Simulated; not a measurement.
# BCl3H2Se: a short trajectory

What does BCl3H2Se do in its first 60 fs at constant energy, with the temperature set to 700 K?

The runs use an electronic-structure code, Gaussian basis; BLYP/6-31G* with D4 dispersion.

### 1 Structure used throughout

An earlier PBE0-D4 in a triple-zeta def2 set relaxation fixed the geometry.

7 atoms, charge 0, spin multiplicity 1.

Atoms are counted from 1 here; the program's logs count them from 0.

Bond lengths: Cl1–B2 1.798 Å, B2–Cl3 1.794 Å, B2–Cl4 1.798 Å, B2–Se5 2.306 Å, Se5–H6 1.470 Å, Se5–H7 1.470 Å. Angles: Cl1–B2–Cl3 115.6°, Cl1–B2–Cl4 115.8°, Cl1–B2–Se5 100.7°, Cl3–B2–Cl4 115.6°, Cl3–B2–Se5 105.2°, Cl4–B2–Se5 100.7°, B2–Se5–H6 97.3°, B2–Se5–H7 97.2°, H6–Se5–H7 91.7°.

### 2 Dynamics

Input file in.yaml:

```yaml
crystal:
  periodic: [false, false, false]
  atoms:
    - {symbol: Cl, position_ang: [0.937343, -1.193881, 1.699329]}
    - {symbol: B, position_ang: [0.100451, -0.916652, 0.132040]}
    - {symbol: Cl, position_ang: [1.149163, -0.957028, -1.323477]}
    - {symbol: Cl, position_ang: [-1.506803, -1.703025, -0.047475]}
    - {symbol: Se, position_ang: [-0.527341, 1.290370, 0.366111]}
    - {symbol: H, position_ang: [0.802824, 1.884291, 0.165604]}
    - {symbol: H, position_ang: [-0.894337, 1.528025, -1.037831]}
basis:
  gaussian: {orbitals: "6-31G*"}
hamiltonian: {xc: {name: BLYP}, dispersion: d4}
md: {timestep: 2 fs, n_steps: 30, ensemble: nve, temperature: 700, initial_velocities: maxwell_boltzmann, seed: 429}
```

Started as:

```console
$ dft run in.yaml --threads 4 --pin off --events-out ev --progress --plain --max-ram 10444MiB
```

Standard output:

```text
Functional definition: BLYP
  name "BLYP"
  cite "Becke, Phys. Rev. A 38, 3098 (1988) doi:10.1103/PhysRevA.38.3098"
  cite "Lee, Yang & Parr, Phys. Rev. B 37, 785 (1988) doi:10.1103/PhysRevB.37.785"
  parameter beta = 0.0042
  parameter a = 0.04918
  parameter b = 0.132
  parameter c = 0.2533
  parameter d = 0.349
  exchange = b88_x(beta = beta)
  correlation = lyp_c(a = a, b = b, c = c, d = d)
1282 factors; their error is unknown
mean field evaluation 1: about -103618.9667 eV, gradient 2.0e1 eV
mean field evaluation 2: about -103618.5002 eV, gradient 2.5e1 eV
mean field evaluation 4: about -103620.0618 eV, gradient 1.6e0 eV
mean field evaluation 8: about -103620.0681 eV, gradient 1.9e-2 eV
mean field evaluation 16: about -103619.9988 eV, gradient 4.0e-5 eV
mean field -103619.99879879 eV, -3807.9647196976 hartree, gradient 4.0e-5 eV, S^2 0.000000; 0 other end points of the search recorded, 0 dependent functions left out
the calculation of the forces begins
reference -103619.99912977 eV, -3807.9647318610 hartree; 46, 46 occupied and 65, 65 virtual orbitals, 1282 factors
md step     0: t =     0.00 fs  T =   700.0 K  F+E_penalty+E_count = -103620.64518515 eV  E_kin = 0.452410 eV  conserved = -103620.19277515 eV  (25 SCF iters)
these checks for a lower state are left out or cut short: starts, cluster_reference, orbital_swaps, neighbouring_geometries, increment
1282 factors; their error is unknown
mean field -103619.96832476 eV, -3807.9635997979 hartree, gradient 1.5e-5 eV, S^2 0.000000; 0 other end points of the search recorded, 0 dependent functions left out
the calculation of the forces begins
reference -103619.96865602 eV, -3807.9636119714 hartree; 46, 46 occupied and 65, 65 virtual orbitals, 1282 factors
md step     1: t =     2.00 fs  T =   658.1 K  F+E_penalty+E_count = -103620.61786931 eV  E_kin = 0.425310 eV  conserved = -103620.19255889 eV  (28 SCF iters, 7 dispersion substeps)
these checks for a lower state are left out or cut short: starts, cluster_reference, orbital_swaps, neighbouring_geometries, increment
1282 factors; their error is unknown
mean field -103619.88649421 eV, -3807.9605925804 hartree, gradient 1.5e-5 eV, S^2 0.000000; 0 other end points of the search recorded, 0 dependent functions left out
the calculation of the forces begins
reference -103619.88682522 eV, -3807.9606047450 hartree; 46, 46 occupied and 65, 65 virtual orbitals, 1282 factors
md step     2: t =     4.00 fs  T =   545.8 K  F+E_penalty+E_count = -103620.53903117 eV  E_kin = 0.352778 eV  conserved = -103620.18625326 eV  (29 SCF iters, 7 dispersion substeps)
[... from here on, the SCF cycles and remarks between the steps are left out ...]
md step     3: t =     6.00 fs  T =   478.7 K  F+E_penalty+E_count = -103620.49574502 eV  E_kin = 0.309408 eV  conserved = -103620.18633710 eV  (29 SCF iters, 7 dispersion substeps)
md step     4: t =     8.00 fs  T =   456.1 K  F+E_penalty+E_count = -103620.48707709 eV  E_kin = 0.294784 eV  conserved = -103620.19229282 eV  (28 SCF iters, 7 dispersion substeps)
md step     5: t =    10.00 fs  T =   379.0 K  F+E_penalty+E_count = -103620.43501407 eV  E_kin = 0.244930 eV  conserved = -103620.19008435 eV  (28 SCF iters, 7 dispersion substeps)
md step     6: t =    12.00 fs  T =   302.8 K  F+E_penalty+E_count = -103620.37862361 eV  E_kin = 0.195723 eV  conserved = -103620.18290063 eV  (28 SCF iters, 7 dispersion substeps)
md step     7: t =    14.00 fs  T =   327.3 K  F+E_penalty+E_count = -103620.40267344 eV  E_kin = 0.211553 eV  conserved = -103620.19112085 eV  (28 SCF iters, 7 dispersion substeps)
md step     8: t =    16.00 fs  T =   335.7 K  F+E_penalty+E_count = -103620.40852518 eV  E_kin = 0.216983 eV  conserved = -103620.19154235 eV  (27 SCF iters, 7 dispersion substeps)
md step     9: t =    18.00 fs  T =   300.0 K  F+E_penalty+E_count = -103620.37967080 eV  E_kin = 0.193867 eV  conserved = -103620.18580356 eV  (28 SCF iters, 7 dispersion substeps)
md step    10: t =    20.00 fs  T =   321.0 K  F+E_penalty+E_count = -103620.39371375 eV  E_kin = 0.207475 eV  conserved = -103620.18623835 eV  (27 SCF iters, 7 dispersion substeps)
md step    11: t =    22.00 fs  T =   388.3 K  F+E_penalty+E_count = -103620.44357300 eV  E_kin = 0.250939 eV  conserved = -103620.19263403 eV  (29 SCF iters, 7 dispersion substeps)
md step    12: t =    24.00 fs  T =   389.6 K  F+E_penalty+E_count = -103620.44315727 eV  E_kin = 0.251777 eV  conserved = -103620.19138075 eV  (29 SCF iters, 7 dispersion substeps)
md step    13: t =    26.00 fs  T =   363.1 K  F+E_penalty+E_count = -103620.41858304 eV  E_kin = 0.234689 eV  conserved = -103620.18389451 eV  (29 SCF iters, 7 dispersion substeps)
md step    14: t =    28.00 fs  T =   412.3 K  F+E_penalty+E_count = -103620.45817204 eV  E_kin = 0.266464 eV  conserved = -103620.19170791 eV  (28 SCF iters, 7 dispersion substeps)
md step    15: t =    30.00 fs  T =   426.9 K  F+E_penalty+E_count = -103620.46855154 eV  E_kin = 0.275920 eV  conserved = -103620.19263196 eV  (29 SCF iters, 7 dispersion substeps)
md step    16: t =    32.00 fs  T =   371.6 K  F+E_penalty+E_count = -103620.42674808 eV  E_kin = 0.240147 eV  conserved = -103620.18660132 eV  (29 SCF iters, 7 dispersion substeps)
md step    17: t =    34.00 fs  T =   352.3 K  F+E_penalty+E_count = -103620.41394887 eV  E_kin = 0.227660 eV  conserved = -103620.18628918 eV  (47 SCF iters, 7 dispersion substeps)
md step    18: t =    36.00 fs  T =   374.6 K  F+E_penalty+E_count = -103620.43435307 eV  E_kin = 0.242105 eV  conserved = -103620.19224834 eV  (29 SCF iters, 7 dispersion substeps)
md step    19: t =    38.00 fs  T =   333.5 K  F+E_penalty+E_count = -103620.40733384 eV  E_kin = 0.215560 eV  conserved = -103620.19177400 eV  (29 SCF iters, 7 dispersion substeps)
md step    20: t =    40.00 fs  T =   257.8 K  F+E_penalty+E_count = -103620.35012779 eV  E_kin = 0.166584 eV  conserved = -103620.18354369 eV  (29 SCF iters, 7 dispersion substeps)
md step    21: t =    42.00 fs  T =   264.9 K  F+E_penalty+E_count = -103620.36167641 eV  E_kin = 0.171192 eV  conserved = -103620.19048440 eV  (29 SCF iters, 7 dispersion substeps)
md step    22: t =    44.00 fs  T =   259.7 K  F+E_penalty+E_count = -103620.36028672 eV  E_kin = 0.167864 eV  conserved = -103620.19242314 eV  (29 SCF iters, 7 dispersion substeps)
md step    23: t =    46.00 fs  T =   192.3 K  F+E_penalty+E_count = -103620.31064466 eV  E_kin = 0.124312 eV  conserved = -103620.18633293 eV  (29 SCF iters, 7 dispersion substeps)
md step    24: t =    48.00 fs  T =   167.7 K  F+E_penalty+E_count = -103620.29376820 eV  E_kin = 0.108410 eV  conserved = -103620.18535856 eV  (29 SCF iters, 7 dispersion substeps)
md step    25: t =    50.00 fs  T =   205.2 K  F+E_penalty+E_count = -103620.32372321 eV  E_kin = 0.132596 eV  conserved = -103620.19112718 eV  (29 SCF iters, 7 dispersion substeps)
md step    26: t =    52.00 fs  T =   199.5 K  F+E_penalty+E_count = -103620.32103256 eV  E_kin = 0.128920 eV  conserved = -103620.19211244 eV  (29 SCF iters, 7 dispersion substeps)
md step    27: t =    54.00 fs  T =   155.0 K  F+E_penalty+E_count = -103620.28368894 eV  E_kin = 0.100173 eV  conserved = -103620.18351552 eV  (29 SCF iters, 7 dispersion substeps)
md step    28: t =    56.00 fs  T =   196.1 K  F+E_penalty+E_count = -103620.31607809 eV  E_kin = 0.126720 eV  conserved = -103620.18935803 eV  (29 SCF iters, 7 dispersion substeps)
md step    29: t =    58.00 fs  T =   242.6 K  F+E_penalty+E_count = -103620.34968899 eV  E_kin = 0.156803 eV  conserved = -103620.19288611 eV  (29 SCF iters, 7 dispersion substeps)
these checks for a lower state are left out or cut short: starts, cluster_reference, orbital_swaps, neighbouring_geometries, increment
1282 factors; their error is unknown
mean field -103619.70123729 eV, -3807.9537845142 hartree, gradient 1.6e-5 eV, S^2 0.000000; 0 other end points of the search recorded, 0 dependent functions left out
the calculation of the forces begins
reference -103619.70157452 eV, -3807.9537969074 hartree; 46, 46 occupied and 65, 65 virtual orbitals, 1282 factors
1282 factors; their error is unknown
mean field evaluation 256: about -103619.7012 eV, gradient 6.0e-5 eV
mean field -103619.70123729 eV, -3807.9537845142 hartree, gradient 1.6e-5 eV, S^2 0.000000; 1 other end points of the search recorded, 0 dependent functions left out
the calculation of the forces begins
reference -103619.70157452 eV, -3807.9537969074 hartree; 46, 46 occupied and 65, 65 virtual orbitals, 1282 factors
md step    30: t =    60.00 fs  T =   221.3 K  F+E_penalty+E_count = -103620.32992052 eV  E_kin = 0.143054 eV  conserved = -103620.18686693 eV  (46 SCF iters, 7 dispersion substeps)
Total energy: -103620.33025776 eV, -3807.9769005902 hartree
Atom 0 at     1.060204    -1.145438     1.806040 Å, force    -0.756277    -0.207435    -1.262347 eV/Å
Atom 1 at     0.167347    -0.927536     0.122036 Å, force    -0.338241     0.287524     0.313584 eV/Å
Atom 2 at     1.238935    -0.925696    -1.390160 Å, force    -0.498704    -0.406700     0.709817 eV/Å
Atom 3 at    -1.680601    -1.562278    -0.070077 Å, force     1.508392    -0.110711     0.143323 eV/Å
Atom 4 at    -0.555985     1.192613     0.358009 Å, force     0.807415     0.864762    -0.415951 eV/Å
Atom 5 at     0.808635     1.939898     0.387988 Å, force    -0.808840    -0.347476    -0.095409 eV/Å
Atom 6 at    -0.739192     1.492408    -1.131042 Å, force     0.086255    -0.079965     0.606984 eV/Å
Dipole moment:    -0.080998     0.940096    -0.113681 e Å
```

It took 40 s on 4 threads of Arm Neoverse V1, shared host.

### 3 The trajectory

One row in 2; energies are counted from the first frame:

```csv
time (fs),T (K),potential (meV),conserved (meV),B2–Cl4 (Å)
0.0,700,0.0,0.00,1.798
4.0,546,106.2,6.52,1.777
8.0,456,158.1,0.48,1.764
12.0,303,266.6,9.87,1.761
16.0,336,236.7,1.23,1.770
20.0,321,251.5,6.54,1.789
24.0,390,202.0,1.39,1.816
28.0,412,187.0,1.07,1.847
32.0,372,218.4,6.17,1.878
36.0,375,210.8,0.53,1.908
40.0,258,295.1,9.23,1.935
44.0,260,284.9,0.35,1.956
48.0,168,351.4,7.42,1.970
52.0,199,324.2,0.66,1.977
56.0,196,329.1,3.42,1.975
60.0,221,315.3,5.91,1.963
```

Positions (Å) and forces (eV/Å) at 60.0 fs:

```xyz
7

Cl    1.060   -1.145    1.806   -0.756   -0.207   -1.262
B     0.167   -0.928    0.122   -0.338    0.288    0.314
Cl    1.239   -0.926   -1.390   -0.499   -0.407    0.710
Cl   -1.681   -1.562   -0.070    1.508   -0.111    0.143
Se   -0.556    1.193    0.358    0.807    0.865   -0.416
H     0.809    1.940    0.388   -0.809   -0.347   -0.095
H    -0.739    1.492   -1.131    0.086   -0.080    0.607
```

### 4 Results

| quantity | value |
| --- | --- |
| length | 30 steps of 2.0 fs |
| temperature, first and last frame | 700, 221 K |
| temperature, second half | mean 264 K, from 155 to 427 K |
| swing of the potential | 361 meV |
| largest change of the conserved energy | 9.87 meV |
| range of B2–Cl4 | 1.761 to 1.977 Å |

From 700 K at the start the temperature swings between 155 and 700 K: with 7 atoms it has no steady value yet; starting near a minimum, about half of the kinetic energy flows into the potential. The conserved energy moves by 9.87 meV, 2.7 % of the potential's swing, so the step is short enough for this stretch. B2–Cl4 swings as far as any bond, by 0.22 Å; no bond breaks. A run of 60 fs gives no averages.
